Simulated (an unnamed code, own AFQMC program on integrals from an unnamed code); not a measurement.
# ZrCl+ (triplet): quantum Monte Carlo beside coupled cluster, def2-TZVP, part 2 of 2

unnamed code, Gaussian basis, and an in-house AFQMC program on its integrals; all values are calculated; def2-TZVP, frozen cores. The steps go on from the part before.

## 12. CCSDT(Q) on UHF

File in.yaml:

```yaml
crystal:
  periodic: [false, false, false]
  atoms:
    - {symbol: Zr, position_ang: [0.000000, 0.000000, 0.000000]}
    - {symbol: Cl, position_ang: [0.000000, 0.000000, 2.344575]}
basis:
  gaussian: {orbitals: def2-TZVP}
total_charge: 1
magnetization: {spin_polarized: true, initial_magnetization: 2}
correlation: {method: ccsdt_q, electrons: outside_noble_gas}
```

Launch:

```
dft run in.yaml --threads 1 --pin off --events-out ev --progress --plain --max-ram 24576MiB --backend cuda --devices 0, --max-vram 18GiB
```

Log (excerpt; [...] marks lines left out):

```text
Functional definition: HF
  name "HF"
  cite "Fock, Z. Phys. 61, 126 (1930) doi:10.1007/BF01340294"
  parent pbe
[...]
1043 factors; integrals over basis functions are off by at most 2.1e-7 eV
[...]
mean field -13764.51543733 eV, -505.8366123983 hartree, gradient 2.2e-6 eV, S^2 2.011076; 26 other end points of the search recorded, 0 dependent functions left out
determinant -13764.51543733 eV, -505.8366123983 hartree, with singles and doubles -13770.98430352 eV, -506.0743388461 hartree
determinant -13764.33189972 eV, -505.8298675154 hartree, with singles and doubles -13770.70632226 eV, -506.0641232230 hartree
determinant -13764.25246587 eV, -505.8269483753 hartree, with singles and doubles -13770.62538179 eV, -506.0611487156 hartree
determinant -13764.14169477 eV, -505.8228776124 hartree, with singles and doubles -13770.57226585 eV, -506.0591967410 hartree
[...]
determinant -13764.25246587 eV, -505.8269483753 hartree, with singles and doubles -13770.62611209 eV, -506.0611755536 hartree
determinant -13764.14169477 eV, -505.8228776124 hartree, with singles and doubles -13770.58605437 eV, -506.0597034597 hartree
determinant -13764.05993828 eV, -505.8198731167 hartree, with singles and doubles -13770.60891268 eV, -506.0605434869 hartree
9 core orbitals not correlated: weight in the atoms' cores, before any rotation towards them, 0.994 or more for the frozen orbitals, at most 0.005 for the correlated occupied ones
reference -13764.51543733 eV, -505.8366123983 hartree; 6, 4 occupied and 62, 64 virtual orbitals, 1043 factors
second order -5.96324558 eV of doubles, -0.00000000 eV of singles
cycle   1  -6.25889931 eV  change   -3.0e-1 eV  update   9.2e-2
[...]
cycle  20  -6.81478941 eV  change    1.7e-7 eV  update   1.1e-6
perturbative correction -0.02243676 eV, -0.0008245359 hartree
Total energy: -13771.35266351 eV, -506.0878758259 hartree
```

Wall time 62 s (1 × NVIDIA H100 80GB HBM3 with 1 thread of AMD EPYC 7R13 (Zen 3), shared host); peak host memory 1.7 GiB.

From the report: ⟨S²⟩ of the determinant 2.011 (pure triplet: 2.00); correlation -6.8372 eV; T1 0.027; largest double amplitude 0.04.

## 13. CCSD(T) on UHF

File in.yaml:

```yaml
crystal:
  periodic: [false, false, false]
  atoms:
    - {symbol: Zr, position_ang: [0.000000, 0.000000, 0.000000]}
    - {symbol: Cl, position_ang: [0.000000, 0.000000, 2.344575]}
basis:
  gaussian: {orbitals: def2-TZVPP}
total_charge: 1
magnetization: {spin_polarized: true, initial_magnetization: 2}
correlation: {method: ccsd_t, electrons: outside_noble_gas}
```

The command is unchanged.

Log (excerpt; [...] marks lines left out):

```text
Functional definition: HF
  name "HF"
  cite "Fock, Z. Phys. 61, 126 (1930) doi:10.1007/BF01340294"
  parent pbe
[...]
627 factors; integrals over basis functions are off by at most 7.9e-4 eV
[...]
mean field -13764.60124257 eV, -505.8397656828 hartree, gradient 8.3e-7 eV, S^2 2.011317; 25 other end points of the search recorded, 0 dependent functions left out
determinant -13764.60124257 eV, -505.8397656828 hartree, with singles and doubles -13771.25084583 eV, -506.0841340950 hartree
determinant -13764.42324210 eV, -505.8332242859 hartree, with singles and doubles -13770.98433241 eV, -506.0743399075 hartree
determinant -13764.34663505 eV, -505.8304090288 hartree, with singles and doubles -13770.90250871 eV, -506.0713329422 hartree
determinant -13764.22989321 eV, -505.8261188453 hartree, with singles and doubles -13770.85041746 eV, -506.0694186240 hartree
[...]
determinant -13764.42324210 eV, -505.8332242859 hartree, with singles and doubles -13770.98377312 eV, -506.0743193540 hartree
determinant -13764.34663505 eV, -505.8304090288 hartree, with singles and doubles -13770.90292370 eV, -506.0713481926 hartree
determinant -13764.22989321 eV, -505.8261188453 hartree, with singles and doubles -13770.85869567 eV, -506.0697228426 hartree
determinant -13764.13439884 eV, -505.8226094921 hartree, with singles and doubles -13770.88561404 eV, -506.0707120744 hartree
9 core orbitals not correlated: weight in the atoms' cores, before any rotation towards them, 0.994 or more for the frozen orbitals, at most 0.005 for the correlated occupied ones
reference -13764.60124257 eV, -505.8397656828 hartree; 6, 4 occupied and 83, 85 virtual orbitals, 627 factors
second order -6.15615549 eV of doubles, -0.00000000 eV of singles
cycle   1  -6.64601938 eV  change   -5.9e-7 eV  update   6.4e-6
perturbative correction -0.34349633 eV, -0.0126232574 hartree
Total energy: -13771.59075828 eV, -506.0966256474 hartree
```

Wall time 49 s (1 × NVIDIA H100 80GB HBM3 with 1 thread of AMD EPYC 7R13 (Zen 3), shared host); peak host memory 1.7 GiB.

From the report: ⟨S²⟩ of the determinant 2.011 (pure triplet: 2.00); correlation -6.9895 eV; T1 0.023; largest double amplitude 0.02.

## 14. CCSD(T) on UHF

Edit in.yaml of step 13 so:

```diff
@@ -6,3 +6,3 @@
 basis:
-  gaussian: {orbitals: def2-TZVPP}
+  gaussian: {orbitals: "def2-QZVPP.json"}
 total_charge: 1
```

The command is unchanged.

Log (excerpt; [...] marks lines left out):

```text
Functional definition: HF
  name "HF"
  cite "Fock, Z. Phys. 61, 126 (1930) doi:10.1007/BF01340294"
  parent pbe
[...]
919 factors; integrals over basis functions are off by at most 1.0e-3 eV
[...]
mean field -13765.00794007 eV, -505.8547115399 hartree, gradient 1.5e-6 eV, S^2 2.011528; 24 other end points of the search recorded, 0 dependent functions left out
determinant -13765.00794007 eV, -505.8547115399 hartree, with singles and doubles -13772.24835327 eV, -506.1207918173 hartree
determinant -13764.82462974 eV, -505.8479750096 hartree, with singles and doubles -13771.98715191 eV, -506.1111928445 hartree
determinant -13764.75126615 eV, -505.8452789475 hartree, with singles and doubles -13771.90800170 eV, -506.1082841281 hartree
determinant -13764.62938955 eV, -505.8408000652 hartree, with singles and doubles -13771.85712600 eV, -506.1064144804 hartree
[...]
determinant -13764.82462974 eV, -505.8479750096 hartree, with singles and doubles -13771.94079762 eV, -506.1094893558 hartree
determinant -13764.75126615 eV, -505.8452789475 hartree, with singles and doubles -13771.86403045 eV, -506.1066682144 hartree
determinant -13764.62938955 eV, -505.8408000652 hartree, with singles and doubles -13771.81630826 eV, -506.1049144563 hartree
determinant -13764.52587711 eV, -505.8369960531 hartree, with singles and doubles -13771.83229842 eV, -506.1055020836 hartree
9 core orbitals not correlated: weight in the atoms' cores, before any rotation towards them, 0.994 or more for the frozen orbitals, at most 0.005 for the correlated occupied ones
reference -13765.00794007 eV, -505.8547115399 hartree; 6, 4 occupied and 136, 138 virtual orbitals, 919 factors
second order -6.73746392 eV of doubles, -0.00000000 eV of singles
cycle   1  -7.18576806 eV  change    1.6e-6 eV  update   6.1e-6
perturbative correction -0.39163223 eV, -0.0143922191 hartree
Total energy: -13772.58534036 eV, -506.1331758646 hartree
```

It took 39 s on 1 × NVIDIA H100 80GB HBM3 with 1 thread of AMD EPYC 7R13 (Zen 3), shared host; peak host memory 1.7 GiB.

From the report: ⟨S²⟩ of the determinant 2.012 (pure triplet: 2.00); correlation -7.5774 eV; T1 0.021; largest double amplitude 0.02.

## 15. Phaseless AFQMC, CISD trial on UHF

It reads the integrals that the CCSD(T) run on this determinant wrote.

Launch:

```
afqmc ham --method phaseless --trial cisd --walkers 1600 --populations 20 --least-time 60 --time-step 0.005 --steps-per-block 50 --equilibration-blocks 40 --max-blocks 4000 --target-error 0.00019 --factor-cut 1e-05 --start spin_pure --seed 5380 --release-times 0.24,0.6,1.2,2,3,4.2 --release-step 0.04 --release-every 3 --taylor-order 6
```

Log:

```text
orbitals 68  electrons 6 4  factors 506 of 581
reference energy -505.83661179 Eh
CCSD correlation -0.23763760 Eh in 14 cycles, weight of the determinant in the CISD state 0.8921
energy of the start -506.074119 Eh
 block  time / (1/Eh)  mean weight  energy / Eh
     1     0.250  1.0002  -506.072975
     2     0.500  0.9999  -506.076477
     3     0.750  1.0000  -506.079255
     4     1.000  0.9998  -506.082378
     5     1.250  1.0000  -506.083899
     6     1.500  1.0001  -506.084736
     7     1.750  0.9998  -506.084676
     8     2.000  1.0005  -506.085466
     9     2.250  1.0000  -506.085600
    10     2.500  0.9995  -506.086828
    13     3.250  0.9996  -506.086354
    19     4.750  0.9996  -506.086191
    25     6.250  0.9996  -506.087801
    31     7.750  1.0001  -506.087726
    37     9.250  1.0001  -506.087604
    43    10.750  0.9999  -506.088128
    49    12.250  0.9998  -506.088679
    55    13.750  0.9998  -506.086178
    61    15.250  1.0002  -506.088531
    67    16.750  1.0000  -506.086358
    73    18.250  0.9997  -506.088643
    79    19.750  0.9998  -506.087032
    85    21.250  0.9995  -506.085977
    91    22.750  1.0003  -506.085589
    97    24.250  0.9998  -506.088113
   103    25.750  1.0001  -506.087529
   109    27.250  1.0000  -506.085326
   115    28.750  1.0002  -506.087338
   121    30.250  1.0006  -506.087305
   127    31.750  1.0005  -506.088046
   133    33.250  1.0002  -506.087834
   139    34.750  0.9997  -506.084291
   145    36.250  0.9995  -506.086445
   151    37.750  1.0000  -506.087554
   157    39.250  0.9999  -506.088042
   163    40.750  0.9999  -506.086538
   169    42.250  1.0000  -506.087732
   175    43.750  0.9996  -506.088546
   181    45.250  0.9999  -506.090422
   187    46.750  0.9995  -506.086413
   193    48.250  0.9998  -506.087602
   199    49.750  1.0004  -506.087803
   205    51.250  0.9995  -506.085859
   211    52.750  1.0001  -506.086859
   217    54.250  0.9997  -506.086537
   223    55.750  0.9994  -506.088360
   229    57.250  0.9997  -506.086928
   235    58.750  0.9998  -506.087054
   241    60.250  0.9999  -506.087184
   247    61.750  1.0011  -506.087523
   253    63.250  1.0008  -506.086323
   259    64.750  0.9993  -506.087097
   265    66.250  0.9999  -506.087830
error from the spread of 20 populations
released: time / (1/Eh)  energy / Eh  error  mean overlap
  0.24  -506.087363  0.000143  1.0009
  0.60  -506.087560  0.000118  0.9972
  1.20  -506.087659  0.000112  0.9931
  2.00  -506.087799  0.000198  0.9960
  3.00  -506.087883  0.000279  0.9954
  4.20  -506.088477  0.000466  0.9775
energy -506.087331 +/- 0.000157 Eh
```

Energy -13771.3378 ± 0.0043 eV. Caveats: constraint bias not in the error.

## 16. AFQMC on the ladder

On the ROHF determinant, counted from CCSDT(Q) (a yardstick, not exact):

```tsv
level	energy (eV)	from CCSDT(Q) (meV)	statistical error (meV)
HF	-13764.4036	+6865.5	
MP2	-13770.3942	+874.8	
CCSD	-13770.9034	+365.7	
CCSD(T)	-13771.2319	+37.1	
CCSDT(Q)	-13771.2690	0.0	
Phaseless AFQMC, CISD trial, step 0.005, 1600 walkers	-13771.2592	+9.9	4.3
```

On the UHF determinant, counted from CCSDT(Q) (a yardstick, not exact):

```tsv
level	energy (eV)	from CCSDT(Q) (meV)	statistical error (meV)
HF	-13764.5154	+6837.2	
MP2	-13770.4787	+874.0	
CCSD	-13770.9819	+370.8	
CCSD(T)	-13771.3082	+44.4	
CCSDT(Q)	-13771.3527	0.0	
Phaseless AFQMC, CISD trial, step 0.005, 1600 walkers	-13771.3378	+14.8	4.3
```

The functionals' totals stand on their own zeros and serve differences with other points: PBE -13790.759 eV; r2SCAN -13795.439 eV; PBE0 -13791.176 eV; B3LYP -13796.433 eV; wB97M-V -13792.684 eV; B2PLYP -13787.875 eV.

## 17. Results

What follows sums up all 2 parts.

| quantity | value |
| --- | --- |
| CCSD(T) on ROHF from CCSDT(Q) | +37.1 meV |
| Phaseless AFQMC, CISD trial on ROHF from CCSDT(Q) | +9.9 ± 4.3 meV |
| CCSD(T) on UHF from CCSDT(Q) | +44.4 meV |
| Phaseless AFQMC, CISD trial on UHF from CCSDT(Q) | +14.8 ± 4.3 meV |

What this shows: On ROHF the phaseless walk with the CISD trial lies +9.9 meV from CCSDT(Q), within three error bars. On UHF the phaseless walk with the CISD trial lies +14.8 meV from CCSDT(Q), 3 times its error bar. Error bars are statistical and leave out the constraint, the time step and what remains of the start. Zr carries a core potential, and spin-orbit coupling is left out.
